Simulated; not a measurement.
# HfZr3S8: one candidate of a structure search, part 4 of 4

Where does this trial cell of HfZr3S8 go when cell and atoms are let free?

DFT PBE, scalar-relativistic, plane waves, PAW.

**5. The same system, input altered**

Input file input.yaml:

```yaml
crystal:
  lattice:
    - [7.3531753751, 0.0, 0.0]
    - [-3.6765876875, 6.3680366733, 0.0]
    - [0.0, 0.0, 6.7612390798]
  atoms:
    - { symbol: Zr, position: [0.0, 0.5, 0.0] }
    - { symbol: Zr, position: [0.5, 0.5, 0.0] }
    - { symbol: Zr, position: [0.5, 0.0, 0.0] }
    - { symbol: Hf, position: [0.0, 0.0, 0.0] }
    - { symbol: S, position: [0.3333333333, 0.6666666667, 0.7855032629] }
    - { symbol: S, position: [0.3310710767, 0.1655355383, 0.7859386067] }
    - { symbol: S, position: [0.8344644617, 0.6689289233, 0.7859386067] }
    - { symbol: S, position: [0.8344644617, 0.1655355383, 0.7859386067] }
    - { symbol: S, position: [0.1655355383, 0.8344644617, 0.2140613933] }
    - { symbol: S, position: [0.1655355383, 0.3310710767, 0.2140613933] }
    - { symbol: S, position: [0.6689289233, 0.8344644617, 0.2140613933] }
    - { symbol: S, position: [0.6666666667, 0.3333333333, 0.2144967371] }
basis:
  ecutwfc: "50 eV"
kpoints:
  mp_grid: { grid: [6, 6, 4] }
hamiltonian:
  xc: pbe
scf:
  occupations: { method: gaussian, width: 0.02 }
  max_iter: 100
output:
  forces: true
  eigenvalues: true
  stress: true
```

The run is started by

```sh
$ dft run input.yaml --threads 1 --pin off --max-ram 2560MiB --backend cpu --events-out ev --progress --plain --runs-dir out
```

Output, shortened:

```text
Warning: basis.ecutwfc = 50 eV is below the records' recommended 420 eV, and the density's cutoff is lower with it unless basis.ecutrho_ratio is high enough to keep the records' density cutoff: compare with a run at a higher cutoff
Warning: RAYON_NUM_THREADS=1 ignored (pool sized by the plan → 1); use --threads N
[...]
Pseudopotentials: kind: paw
Pseudopotential: Zr, paw, valence charge 12, recommended cutoff 420 eV (normal), Zr.paw
Pseudopotential: Hf, paw, valence charge 26, recommended cutoff 420 eV (normal), Hf.paw
[...]
  atom   3  Zr    -0.00000000     0.00000000    -0.00000000
  atom   4  Hf     0.00000000     0.00000000     0.00000000
  atom   5  S      0.00000000     0.00000000     1.91415266
  atom   6  S     -8.71938312    -5.03413819     8.21317989
  atom   7  S      0.00000000    10.06827639     8.21317989
  atom   8  S      8.71938312    -5.03413819     8.21317989
[...]
--- Stress (GPa, compression-positive) ---
     -115.694681       0.000000      -0.000000
        0.000000    -115.694681      -0.000000
       -0.000000      -0.000000     -79.934947
  P = ⅓ Tr σ = -103.7748 GPa (-1037.748 kbar)
--- Band table (eV; the first three rows and the last of 24) ---
[...]
```

Run time: 5.7 s. Hardware: 1 thread of Intel Xeon Platinum 8259CL at 2.50GHz (Skylake/Cascade Lake), shared host; peak memory 0.4 GiB.

**6. Can this result be trusted?**

The run converged and reported no error, with warnings (cutoff below recommended). It gives a pressure of -104 GPa and a largest force of 13.0 eV/Å, far from the sound run.

The suspect setting: basis.ecutwfc is 50 eV. The basis cutoff is far too low: the plane waves can't represent the orbitals near the cores. The potentials' recommended cutoff is 420 eV.

The way back: set basis.ecutwfc to 420.

| run | ending | energy change | pressure (GPa) | gap (eV) | force (eV/Å) | cycles | time |
| --- | --- | --- | --- | --- | --- | --- | --- |
| step 4 | converged | 0 | 0.0 | 1.12 | 0.00 | - | 5 min |
| altered | converged | +308.25 eV/atom | -103.8 | 0.00 | 12.99 | 13 | 5.7 s |

Changing the cutoff moves the energy by +308.25 eV/atom, and the pressure goes from 0.0 to -103.8 GPa, the gap on the mesh closes (it was 1.12 eV) and the largest force goes from 0.00 to 12.99 eV/Å. The lower cutoff gives the higher energy: the smaller basis describes the state less well. The log warns that the cutoff is under what these potentials recommend, so the shift is basis error.

**7. What came out**

The summary covers parts 1 to 4. Changes of volume or cell count from the first structure of part 1.

| quantity | value |
| --- | --- |
| symmetry at the end (tolerance 0.02 Å) | space group P-3m1 (No. 164) |
| conventional cell | a = 7.353 Å, b = 7.353 Å, c = 6.761 Å, α = 90.00°, β = 90.00°, γ = 120.00° |
| volume | 26.38 Å³/atom |
| energy over the elements | -1.57 eV/atom |
| gap on the mesh | 1.12 eV |

**Reading.** The space group P-3m1 (No. 164) is kept, and the volume per atom grows by 22.1 % from the first guess. It lies below the elements, which doesn't yet make it stable: competing phases were not computed in this session. No finished test with a distortion of lower symmetry is shown, so the end may be a saddle point. These runs have no spin-orbit coupling; with Hf it would split and shift bands. Layers here are held mostly by dispersion, which this level lacks, so their spacing and the stiffness across them are unreliable there.
